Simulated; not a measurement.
# SnO2: a relaxation, part 2 of 3

Aim: relax the cell and atoms of SnO2.

DFT LDA, scalar-relativistic, plane waves, PAW. Earlier steps stand in the parts before.

### Step 3. A loose first relaxation

File input.yaml:

```yaml
crystal:
  lattice:
    - [5.175256, 0.0, 0.0]
    - [0.0, 5.175256, 0.0]
    - [0.0, 0.0, 5.175256]
  atoms:
    - { symbol: Sn, position: [0.0, 0.5, 0.5] }
    - { symbol: Sn, position: [0.5, 0.5, 0.0] }
    - { symbol: Sn, position: [0.5, 0.0, 0.5] }
    - { symbol: Sn, position: [0.0, 0.0, 0.0] }
    - { symbol: O, position: [0.338902, 0.161098, 0.838902] }
    - { symbol: O, position: [0.161098, 0.838902, 0.338902] }
    - { symbol: O, position: [0.838902, 0.338902, 0.161098] }
    - { symbol: O, position: [0.661098, 0.661098, 0.661098] }
    - { symbol: O, position: [0.338902, 0.338902, 0.338902] }
    - { symbol: O, position: [0.161098, 0.661098, 0.838902] }
    - { symbol: O, position: [0.838902, 0.161098, 0.661098] }
    - { symbol: O, position: [0.661098, 0.838902, 0.161098] }
basis:
  ecutwfc: 420
kpoints:
  mp_grid: { grid: [4, 4, 4] }
hamiltonian:
  xc: lda
scf:
  occupations: { method: gaussian, width: 0.1 }
output:
  forces: true
  stress: true
  eigenvalues: true
relax:
  adjacent_minimum: "off"
  f_tol: 0.05
  max_steps: 80
  cell: { stress_tol: 0.5 }
```

Command:

```sh
> dft run input.yaml --threads 2 --pin off --max-ram 5120MiB --backend cpu --events-out ev --progress --plain --runs-dir out
```

Log:

```text
Warning: RAYON_NUM_THREADS=2 ignored (pool sized by the plan → 2); use --threads N
Engine: dft, x86_64-unknown-linux-gnu
Pseudopotentials: kind: paw
Pseudopotential: Sn, paw, valence charge 14, recommended cutoff 420 eV (normal), Sn.paw
Pseudopotential: O, paw, valence charge 6, recommended cutoff 420 eV (normal), O.paw
Functional definition: SPW92
  exchange = slater_x
  correlation = pw_c
Crystal: 12 atoms, lattice volume = 138.610 Å³
Basis set: ecut = 420 eV, 2721 PW (Γ)
Bands: 64, of which v1, the nominal top of the filled ones, is band 52 counted from 1 (51 counted from 0)
Symmetry: 24 space group operations
Space group: Pa-3 (ITA 205), of the structure as read, at distance tolerance 5.2e-5 Å
k-points: 11 of 64
Non-local potential: Sn, projectors of the file, l = 0: 2, l = 1: 2, l = 2: 2, l = 3: 2
Non-local potential: O, projectors of the file, l = 0: 2, l = 1: 2, l = 2: 1
PAW form: soft (Blöchl's): semilocal exchange-correlation on the pseudo side does not see the compensation charge
PAW frozen core: Sn, regenerated for the run's functional, and the local potential with it (the file was generated under x = pbe(κ = 0.804, μ = 0.2195149727645171), c = pbe(β = 0.06672455060314922))
PAW frozen core: O, regenerated for the run's functional, and the local potential with it (the file was generated under x = pbe(κ = 0.804, μ = 0.2195149727645171), c = pbe(β = 0.06672455060314922))
PAW one-centre angular grid: Sn, 590 points (default); XC on 64 Gauss nodes
PAW one-centre angular grid: O, 110 points (default); XC on 64 Gauss nodes
Initial density: superposition of atomic densities (neutral atoms: chi_scale 0, normalization atom), corrected by the library's trained network
Initial wavefunctions: pseudopotential atomic-orbital guess
Functional: x = slater, c = lda
SCF iter   1: F=—  HF=-27959.664160 eV  |F-HF|=—  |Δ(HF+E_count)|=         —  Δρ=2.10e-2  dr2=5.15e-1  ethr=1.77e-3  ⟨swp⟩=6.0  Hψ=2877  notcnv=0  defer=7
preconditioner: auto → Resta (q_TF=auto, 2.601 Å⁻¹)  ε∞=4.0  [insulator: Δε(μ)=0.339 eV  Ē_g=18.638 eV  σ=0.100 eV  W_gap=0.97  n_scr=32 (ndim 8)  ℏωp=32.2 eV  f_vac=0.000  D(μ)=0.06/eV (n_scr^D=0)  ε∞_Penn≈4.0]
SCF iter   2: F=—  HF=-27959.536790 eV  |F-HF|=—  |Δ(HF+E_count)|=   1.27e-1  Δρ=7.84e-3  dr2=7.86e-2  ethr=4.95e-4  ⟨swp⟩=3.0  Hψ=1116  notcnv=0  defer=77
SCF iter   3: F=—  HF=-27959.515391 eV  |F-HF|=—  |Δ(HF+E_count)|=   2.14e-2  Δρ=1.57e-3  dr2=2.18e-3  ethr=7.56e-5  ⟨swp⟩=2.6  Hψ=1096  notcnv=0  defer=77
SCF iter   4: F=—  HF=-27959.514807 eV  |F-HF|=—  |Δ(HF+E_count)|=   5.84e-4  Δρ=2.10e-4  dr2=3.66e-5  ethr=2.10e-6  ⟨swp⟩=2.7  Hψ=1253  notcnv=0  defer=77
SCF iter   5: F=—  HF=-27959.514777 eV  |F-HF|=—  |Δ(HF+E_count)|=   2.94e-5  Δρ=6.29e-5  dr2=2.54e-6  ethr=3.52e-8  ⟨swp⟩=2.1  Hψ=1122  notcnv=0  defer=77
SCF iter   6: F=—  HF=-27959.514778 eV  |F-HF|=—  |Δ(HF+E_count)|=   7.55e-7  Δρ=1.46e-5  dr2=1.87e-7  ethr=2.44e-9  ⟨swp⟩=2.3  Hψ=1155  notcnv=0  defer=77
SCF iter   7: F=-27959.514778 eV  HF=-27959.514778 eV  |F-HF|=1.16e-10  |Δ(HF+E_count)|=   3.49e-8  Δρ=1.21e-6  dr2=1.64e-9  ethr=9.62e-11  ⟨swp⟩=10.6  Hψ=3078  notcnv=0
SCF 1 converged in 7 iterations: F = -27959.514778 eV  dr2 = 1.64e-9
relax step   1: F+E_penalty+E_count = -27959.51477782 eV  Δ(F+E_penalty+E_count) = +0.000e0 eV  max|allowed force component| = 2.312e-2 eV/Å  Δτ_max = 0.0000 Å  P = -12.497 GPa  Ω = 138.610 Å³  (7 SCF iters, dr2 threshold 1.00e-7 eV, accepted)
Crystal: 12 atoms, lattice volume = 129.803 Å³
Basis set: ecut = 420 eV, 2517 PW (Γ)
Initial density: handed on by an earlier stage of this run
Initial wavefunctions: those handed on with the density
iter 1 solved again at ethr=1.72e-4 eV; its pass at ethr=3.10e-3 eV (dr2=1.79e-1 eV) is discarded
SCF iter   1: F=—  HF=-27959.969601 eV  |F-HF|=—  |Δ(HF+E_count)|=         —  Δρ=1.30e-2  dr2=1.73e-1  ethr=1.72e-4  ⟨swp⟩=1.9  Hψ=3134  notcnv=0
preconditioner: auto → Resta (q_TF=auto, 2.629 Å⁻¹)  ε∞=3.9  [insulator: Δε(μ)=1.205 eV  Ē_g=19.371 eV  σ=0.100 eV  W_gap=1.00  n_scr=32 (ndim 8)  ℏωp=33.2 eV  f_vac=0.000  D(μ)=0.00/eV (n_scr^D=0)  ε∞_Penn≈3.9]
SCF iter   2: F=—  HF=-27959.921752 eV  |F-HF|=—  |Δ(HF+E_count)|=   4.78e-2  Δρ=4.74e-3  dr2=2.66e-2  ethr=1.67e-4  ⟨swp⟩=2.3  Hψ=1062  notcnv=0
SCF iter   3: F=—  HF=-27959.914277 eV  |F-HF|=—  |Δ(HF+E_count)|=   7.48e-3  Δρ=1.07e-3  dr2=1.01e-3  ethr=2.55e-5  ⟨swp⟩=2.6  Hψ=1156  notcnv=0
SCF iter   4: F=—  HF=-27959.914047 eV  |F-HF|=—  |Δ(HF+E_count)|=   2.30e-4  Δρ=1.10e-4  dr2=1.71e-5  ethr=9.71e-7  ⟨swp⟩=1.5  Hψ=866  notcnv=0
SCF iter   5: F=—  HF=-27959.914044 eV  |F-HF|=—  |Δ(HF+E_count)|=   2.48e-6  Δρ=4.53e-5  dr2=1.52e-6  ethr=1.64e-8  ⟨swp⟩=2.0  Hψ=1274  notcnv=0
SCF iter   6: F=-27959.914044 eV  HF=-27959.914044 eV  |F-HF|=6.62e-8  |Δ(HF+E_count)|=   5.25e-7  Δρ=1.03e-5  dr2=1.12e-7  ethr=1.15e-9  ⟨swp⟩=7.0  Hψ=2846  notcnv=0
SCF 2 converged in 6 iterations: F = -27959.914044 eV  dr2 = 1.12e-7
relax step   2: F+E_penalty+E_count = -27959.91404358 eV  Δ(F+E_penalty+E_count) = -3.993e-1 eV  max|allowed force component| = 4.996e-3 eV/Å  Δτ_max = 0.0049 Å  P = +1.186 GPa  Ω = 129.803 Å³  energy of the carried Pulay correction = +6.530e-2 eV  (6 SCF iters, dr2 threshold 1.20e-6 eV, accepted)
Crystal: 12 atoms, lattice volume = 130.515 Å³
iter 1 solved again at ethr=1.42e-6 eV; its pass at ethr=3.10e-3 eV (dr2=1.48e-3 eV) is discarded
SCF iter   1: F=—  HF=-27959.911400 eV  |F-HF|=—  |Δ(HF+E_count)|=         —  Δρ=1.18e-3  dr2=1.45e-3  ethr=1.42e-6  ⟨swp⟩=2.0  Hψ=2852  notcnv=0
preconditioner: auto → Resta (q_TF=auto, 2.627 Å⁻¹)  ε∞=4.0  [insulator: Δε(μ)=1.074 eV  Ē_g=19.258 eV  σ=0.100 eV  W_gap=1.00  n_scr=32 (ndim 8)  ℏωp=33.1 eV  f_vac=0.000  D(μ)=0.00/eV (n_scr^D=0)  ε∞_Penn≈4.0]
SCF iter   2: F=—  HF=-27959.911005 eV  |F-HF|=—  |Δ(HF+E_count)|=   3.95e-4  Δρ=4.37e-4  dr2=2.27e-4  ethr=1.39e-6  ⟨swp⟩=2.0  Hψ=896  notcnv=0
SCF iter   3: F=—  HF=-27959.910953 eV  |F-HF|=—  |Δ(HF+E_count)|=   5.15e-5  Δρ=1.01e-4  dr2=8.00e-6  ethr=2.18e-7  ⟨swp⟩=2.9  Hψ=1248  notcnv=0
iter 4 did not close the SCF: its close was put off for the readings that it lacked (scf_convergence_deferred on its scf_iter line)
SCF iter   4: F=-27959.910951 eV  HF=-27959.910952 eV  |F-HF|=4.02e-7  |Δ(HF+E_count)|=   1.73e-6  Δρ=2.15e-5  dr2=4.60e-7  ethr=7.69e-9  ⟨swp⟩=2.0  Hψ=1256  notcnv=0
iter 5 did not close the SCF: its close was put off for the readings that it lacked (scf_convergence_deferred on its scf_iter line)
SCF iter   5: F=-27959.910951 eV  HF=-27959.910951 eV  |F-HF|=2.95e-9  |Δ(HF+E_count)|=   1.95e-7  Δρ=4.51e-6  dr2=1.84e-8  ethr=4.42e-10  ⟨swp⟩=2.0  Hψ=1276  notcnv=0
SCF iter   6: F=-27959.910951 eV  HF=-27959.910951 eV  |F-HF|=3.48e-9  |Δ(HF+E_count)|=  7.35e-10  Δρ=2.25e-6  dr2=4.27e-9  ethr=1.77e-11  ⟨swp⟩=2.0  Hψ=2192  notcnv=0
SCF 3 converged in 6 iterations: F = -27959.910951 eV  dr2 = 4.27e-9
relax step   3: F+E_penalty+E_count = -27959.91095135 eV  Δ(F+E_penalty+E_count) = +3.092e-3 eV  max|allowed force component| = 1.315e-4 eV/Å  Δτ_max = 0.0007 Å  P = -0.135 GPa  Ω = 130.515 Å³  energy of the carried Pulay correction = +5.986e-2 eV  (6 SCF iters, dr2 threshold 1.20e-6 eV, accepted)
[... 11 lines left out ...]
relax step   4: F+E_penalty+E_count = -27959.86230980 eV  Δ(F+E_penalty+E_count) = +4.864e-2 eV  max|allowed force component| = 6.148e-4 eV/Å  Δτ_max = 0.0000 Å  P = -0.637 GPa  Ω = 130.515 Å³  stress off target by 6.37e-1 GPa  SCF on the basis re-selected at this cell (its energy is not comparable with the rows above)  (6 SCF iters)
[... 13 lines left out ...]
relax step   5: F+E_penalty+E_count = -27959.86577690 eV  Δ(F+E_penalty+E_count) = -3.467e-3 eV  max|allowed force component| = 5.175e-4 eV/Å  Δτ_max = 0.0010 Å  P = -0.007 GPa  Ω = 130.163 Å³  energy of the carried Pulay correction = +2.751e-3 eV  (6 SCF iters, dr2 threshold 1.01e-6 eV, accepted)
iter 1 solved again at ethr=7.50e-8 eV; its pass at ethr=3.10e-3 eV (dr2=7.80e-5 eV) is discarded
SCF iter   1: F=—  HF=-27959.864400 eV  |F-HF|=—  |Δ(HF+E_count)|=         —  Δρ=1.58e-5  dr2=5.27e-8  ethr=7.50e-8  ⟨swp⟩=3.3  Hψ=4719  notcnv=0
preconditioner: auto → Resta (q_TF=auto, 2.628 Å⁻¹)  ε∞=4.0  [insulator: Δε(μ)=1.109 eV  Ē_g=19.289 eV  σ=0.100 eV  W_gap=1.00  n_scr=32 (ndim 8)  ℏωp=33.2 eV  f_vac=0.000  D(μ)=0.00/eV (n_scr^D=0)  ε∞_Penn≈4.0]
SCF iter   2: F=—  HF=-27959.864398 eV  |F-HF|=—  |Δ(HF+E_count)|=   2.02e-6  Δρ=7.18e-6  dr2=8.52e-9  ethr=5.06e-11  ⟨swp⟩=3.0  Hψ=1411  notcnv=0
iter 3 did not close the SCF: its close was put off for the readings that it lacked (scf_convergence_deferred on its scf_iter line)
SCF iter   3: F=-27959.864398 eV  HF=-27959.864398 eV  |F-HF|=1.49e-10  |Δ(HF+E_count)|=   3.04e-9  Δρ=1.87e-6  dr2=6.83e-10  ethr=8.20e-12  ⟨swp⟩=1.0  Hψ=704  notcnv=0
iter 4 did not close the SCF: its close was put off for the readings that it lacked (scf_convergence_deferred on its scf_iter line)
SCF iter   4: F=-27959.864398 eV  HF=-27959.864398 eV  |F-HF|=7.28e-12  |Δ(HF+E_count)|=  1.93e-10  Δρ=6.28e-8  dr2=1.21e-12  ethr=1.00e-12  ⟨swp⟩=1.1  Hψ=717  notcnv=0
iter 5 did not close the SCF: its close was put off for the readings that it lacked (scf_convergence_deferred on its scf_iter line)
SCF iter   5: F=-27959.864398 eV  HF=-27959.864398 eV  |F-HF|=2.18e-11  |Δ(HF+E_count)|=  1.46e-11  Δρ=2.58e-8  dr2=3.99e-13  ethr=1.00e-12  ⟨swp⟩=1.0  Hψ=704  notcnv=0
iter 6 did not close the SCF: its close was put off for the readings that it lacked (scf_convergence_deferred on its scf_iter line)
SCF iter   6: F=-27959.864398 eV  HF=-27959.864398 eV  |F-HF|=3.64e-12  |Δ(HF+E_count)|=  1.09e-11  Δρ=5.42e-9  dr2=2.57e-14  ethr=1.00e-12  ⟨swp⟩=1.0  Hψ=704  notcnv=0
SCF iter   7: F=-27959.864398 eV  HF=-27959.864398 eV  |F-HF|=0.00e0  |Δ(HF+E_count)|=  3.64e-12  Δρ=1.79e-9  dr2=3.32e-15  ethr=1.00e-12  ⟨swp⟩=2.3  Hψ=1640  notcnv=0
SCF 6 converged in 7 iterations: F = -27959.864398 eV  dr2 = 3.32e-15
relax step   6: F+E_penalty+E_count = -27959.86439804 eV  Δ(F+E_penalty+E_count) = +1.379e-3 eV  max|allowed force component| = 6.042e-4 eV/Å  Δτ_max = 0.0000 Å  P = -0.023 GPa  Ω = 130.163 Å³  stress off target by 2.31e-2 GPa  SCF on the basis re-selected at this cell (its energy is not comparable with the rows above)  (7 SCF iters)
basis re-selected at this cell: Δ(F+E_penalty+E_count) = +1.379e-3 eV, ΔP = -0.016 GPa vs the last step (what re-selecting the basis moved, of the pressure what is left beyond the Pulay correction that the steps carried, after the strain that the cell walked since its last selection, with what the two solves' SCF thresholds leave and, on support functions, any second-order correction that the steps lacked; it is no measure of the basis error at this ecutwfc). This SCF's stress stands 2.31e-2 GPa from its target on what of the cell is left free (relax.cell.stress_tol is 5.00e-1 GPa) and its largest allowed force component is 6.04e-4 eV/Å (relax.f_tol is 5.00e-2 eV/Å): within both
SCF converged after 7 iterations
Free energy (F): -27959.864398 eV
Harris-Foulkes:  -27959.864398 eV  (|F-HF|=0.00e0)
Internal energy: -27959.864398 eV  (E = F + TS)
E sigma→0 (E₀):  -27959.864398 eV
Fermi energy:    11.248082 eV
--- Per-component energies (eV) ---
  E_band       = -88.573694
  E_kinetic    = 2164.747555
  E_local      = -4751.128717  (includes V_loc(G=0)·N_el)
  E_nonlocal   = 301.650636
  E_hartree    = 2557.304729
  E_xc         = -2086.063975
  E_vxc        = -1131.529914  (∫ρ·V_xc dr)
  E_paw        = -17203.611178  (= ΣΔE_a)
  E_vpaw       = -1786.942768  (= ΣTr[D̂ρ^β])
  E_aug_tail   = 0.020053  (compensation charges beyond the density's cutoff)
  E_ewald      = -8945.258466
  E_core_change = 2.474965  (= ΣΔE_core)
  E_smearing   = -0.000000  (= −TS)
  E_closure    = -0.000000  (closes the sum)
  Σ components = -27959.864398   (vs F -27959.864398, Δ=0.00e0)
--- Forces (eV/Å), atoms counted from 1 ---
  atom   1  Sn    -0.00000000     0.00000000    -0.00000000
  atom   2  Sn     0.00000000    -0.00000000    -0.00000000
  atom   3  Sn     0.00000000     0.00000000     0.00000000
  atom   4  Sn    -0.00000000    -0.00000000    -0.00000000
  atom   5  O      0.00060425    -0.00060425     0.00060425
  atom   6  O     -0.00060425     0.00060425     0.00060425
  atom   7  O      0.00060425     0.00060425    -0.00060425
  atom   8  O     -0.00060425    -0.00060425    -0.00060425
  atom   9  O      0.00060425     0.00060425     0.00060425
  atom  10  O     -0.00060425    -0.00060425     0.00060425
  atom  11  O      0.00060425    -0.00060425    -0.00060425
  atom  12  O     -0.00060425     0.00060425    -0.00060425
  max |Σ_I F_I| component: 2.78e-17 eV/Å
--- Stress (GPa, compression-positive) ---
       -0.023102       0.000000       0.000000
        0.000000      -0.023102       0.000000
        0.000000       0.000000      -0.023102
  P = ⅓ Tr σ = -0.0231 GPa (-0.231 kbar)
--- Band table (eV; the first three rows and the last of 11) ---
  k-point 0: bands = ["-10.0702", "-10.0702", "-10.0702", "-9.2208", "-9.2208", "-9.2208", "-9.1536", "-9.1536", "-9.1245", "-9.0701", "-9.0701", "-9.0701", "-8.9998", "-8.9998", "-8.9998", "-8.9158", "-8.9158", "-8.9120", "-8.9120", "-8.9120", "-8.1676", "-6.3286", "-6.3286", "-6.3286", "-5.1967", "-4.2740", "-4.2740", "-4.2740", "3.3711", "3.3711", "3.3711", "5.2164", "5.2164", "5.2164", "5.6336", "5.6336", "8.0168", "8.0168", "8.0168", "8.4865", "8.4865", "8.4865", "8.8129", "9.6157", "9.6157", "9.6157", "10.0061", "10.0061", "10.4027", "10.6151", "10.6151", "10.6151", "11.7941", "16.9163", "16.9163", "16.9163", "18.3476", "18.3476", "18.3476", "19.3721", "19.3721", "19.3721", "19.7732", "22.2910"]
  k-point 1: bands = ["-9.9940", "-9.9892", "-9.9700", "-9.3329", "-9.3201", "-9.3039", "-9.2037", "-9.1543", "-9.0922", "-9.0877", "-9.0582", "-9.0568", "-9.0259", "-9.0234", "-9.0035", "-8.9481", "-8.9291", "-8.9265", "-8.9214", "-8.9165", "-7.9928", "-6.7156", "-6.0367", "-5.9670", "-5.1768", "-4.5171", "-4.4016", "-4.3313", "3.0069", "3.1106", "3.9243", "5.3133", "5.4267", "5.5517", "5.7884", "6.3781", "7.5169", "7.5221", "7.5761", "8.4039", "8.5759", "8.7289", "8.9180", "9.0784", "9.5536", "9.7681", "9.8410", "9.9430", "10.1529", "10.5164", "10.5656", "10.6575", "13.1089", "16.1505", "16.2099", "16.5736", "18.5053", "18.6603", "19.1186", "19.3783", "19.6490", "19.7263", "20.0197", "21.5156"]
  k-point 2: bands = ["-9.8741", "-9.8741", "-9.6914", "-9.6914", "-9.4631", "-9.4631", "-9.1708", "-9.1708", "-9.0775", "-9.0775", "-9.0524", "-9.0524", "-9.0167", "-9.0167", "-8.9889", "-8.9889", "-8.9487", "-8.9487", "-8.9241", "-8.9241", "-7.4485", "-7.4485", "-5.4605", "-5.4605", "-5.1979", "-5.1979", "-4.4545", "-4.4545", "2.8182", "2.8182", "5.2552", "5.2552", "5.4568", "5.4568", "6.4712", "6.4712", "7.0896", "7.0896", "7.5503", "7.5503", "8.9133", "8.9133", "9.1516", "9.1516", "9.2265", "9.2265", "9.9665", "9.9665", "10.2076", "10.2076", "10.6853", "10.6853", "14.8312", "14.8312", "15.9304", "15.9304", "18.5983", "18.5983", "19.4661", "19.4661", "20.3826", "20.3826", "20.7205", "20.7205"]
  k-point 10: bands = ["-9.9278", "-9.9278", "-9.9278", "-9.9278", "-9.1841", "-9.1841", "-9.1841", "-9.1841", "-9.0842", "-9.0842", "-9.0842", "-9.0842", "-8.9538", "-8.9538", "-8.9538", "-8.9538", "-8.9353", "-8.9353", "-8.9353", "-8.9353", "-6.3350", "-6.3350", "-6.3350", "-6.3350", "-5.2101", "-5.2101", "-5.2101", "-5.2101", "4.5269", "4.5269", "4.5269", "4.5269", "6.4559", "6.4559", "6.4559", "6.4559", "6.8636", "6.8636", "6.8636", "6.8636", "8.9214", "8.9214", "8.9214", "8.9214", "9.5046", "9.5046", "9.5046", "9.5046", "10.0364", "10.0364", "10.0364", "10.0364", "16.1734", "16.1734", "16.1734", "16.1734", "18.2408", "18.2408", "18.2408", "18.2408", "22.0065", "22.0065", "22.0065", "22.0065"]
--- Relaxed structure (4 steps of the walk, 4 accepted, 2 SCFs on fresh bases) ---
  F+E_penalty+E_count = -27959.86439804 eV   max|allowed force component| = 6.042e-4 eV/Å   (the final SCF, on the basis selected at the relaxed cell)
  cell:  # Å, volume = 130.1633 Å³
    - [5.067917241715311, 3.025314954308283e-33, 6.901248967387595e-34]
    - [3.0293273083590896e-33, 5.067917241715311, 0.0]
    - [3.851859888774472e-34, 0.0, 5.067917241715311]
  atoms:
    - { symbol: Sn, position: [-3.14245953964069e-20, 0.49999999999999994, 0.49999999999999994] }
    - { symbol: Sn, position: [0.49999999999999994, 0.49999999999999994, -3.491621710711843e-21] }
    - { symbol: Sn, position: [0.49999999999999994, -3.578912253479651e-20, 0.49999999999999994] }
    - { symbol: Sn, position: [-3.1424595396406306e-20, -3.578912253479651e-20, -3.491621710711845e-21] }
    - { symbol: O, position: [0.3396403697991706, 0.1603596302008292, 0.8396403697991707] }
    - { symbol: O, position: [0.1603596302008292, 0.8396403697991707, 0.3396403697991706] }
    - { symbol: O, position: [0.8396403697991707, 0.3396403697991706, 0.1603596302008292] }
    - { symbol: O, position: [0.6603596302008291, 0.6603596302008291, 0.6603596302008291] }
    - { symbol: O, position: [0.3396403697991706, 0.3396403697991706, 0.3396403697991706] }
    - { symbol: O, position: [0.1603596302008292, 0.6603596302008291, 0.8396403697991707] }
    - { symbol: O, position: [0.8396403697991707, 0.1603596302008292, 0.6603596302008291] }
    - { symbol: O, position: [0.6603596302008291, 0.8396403697991707, 0.1603596302008292] }
```

Run time: 48 s. Hardware: 2 threads of Intel Xeon at 2.50GHz (Skylake/Cascade Lake), shared host; peak memory 0.48 GiB.

Step by step:

```csv
step,E - E(step 1) (eV/cell),largest force component (eV/Å),pressure (GPa),volume (Å³)
1,0.0000,0.0231,-12.50,138.61
2,-0.3993,0.0050,1.19,129.80
3,-0.3962,0.0001,-0.13,130.52
4,-0.3475,0.0006,-0.64,130.52
5,-0.3510,0.0005,-0.01,130.16
6,-0.3496,0.0006,-0.02,130.16
```

Step 1 is the start. Steps 4, 6 each repeat the geometry before them on a plane-wave basis chosen anew, so the energy can jump there without any move. The walk judges its steps with a correction for the finite basis (Pulay term) that this column leaves out, so accepted steps can climb here and lower ones be refused.

|  | before | after | change |
| --- | --- | --- | --- |
| a (Å) | 5.175 | 5.068 | -2.1 % |
| b (Å) | 5.175 | 5.068 | -2.1 % |
| c (Å) | 5.175 | 5.068 | -2.1 % |
| volume (Å³/atom) | 11.55 | 10.85 | -6.1 % |
| shortest distance (Å) | 2.113 | 2.070 | -2.1 % |
| space group (0.01 Å) | Pa-3 | Pa-3 | same |

Forces and stress were held to the start's 24 operations: a distortion of lower symmetry was not tested.

(Part 2 of 3 ends here.)
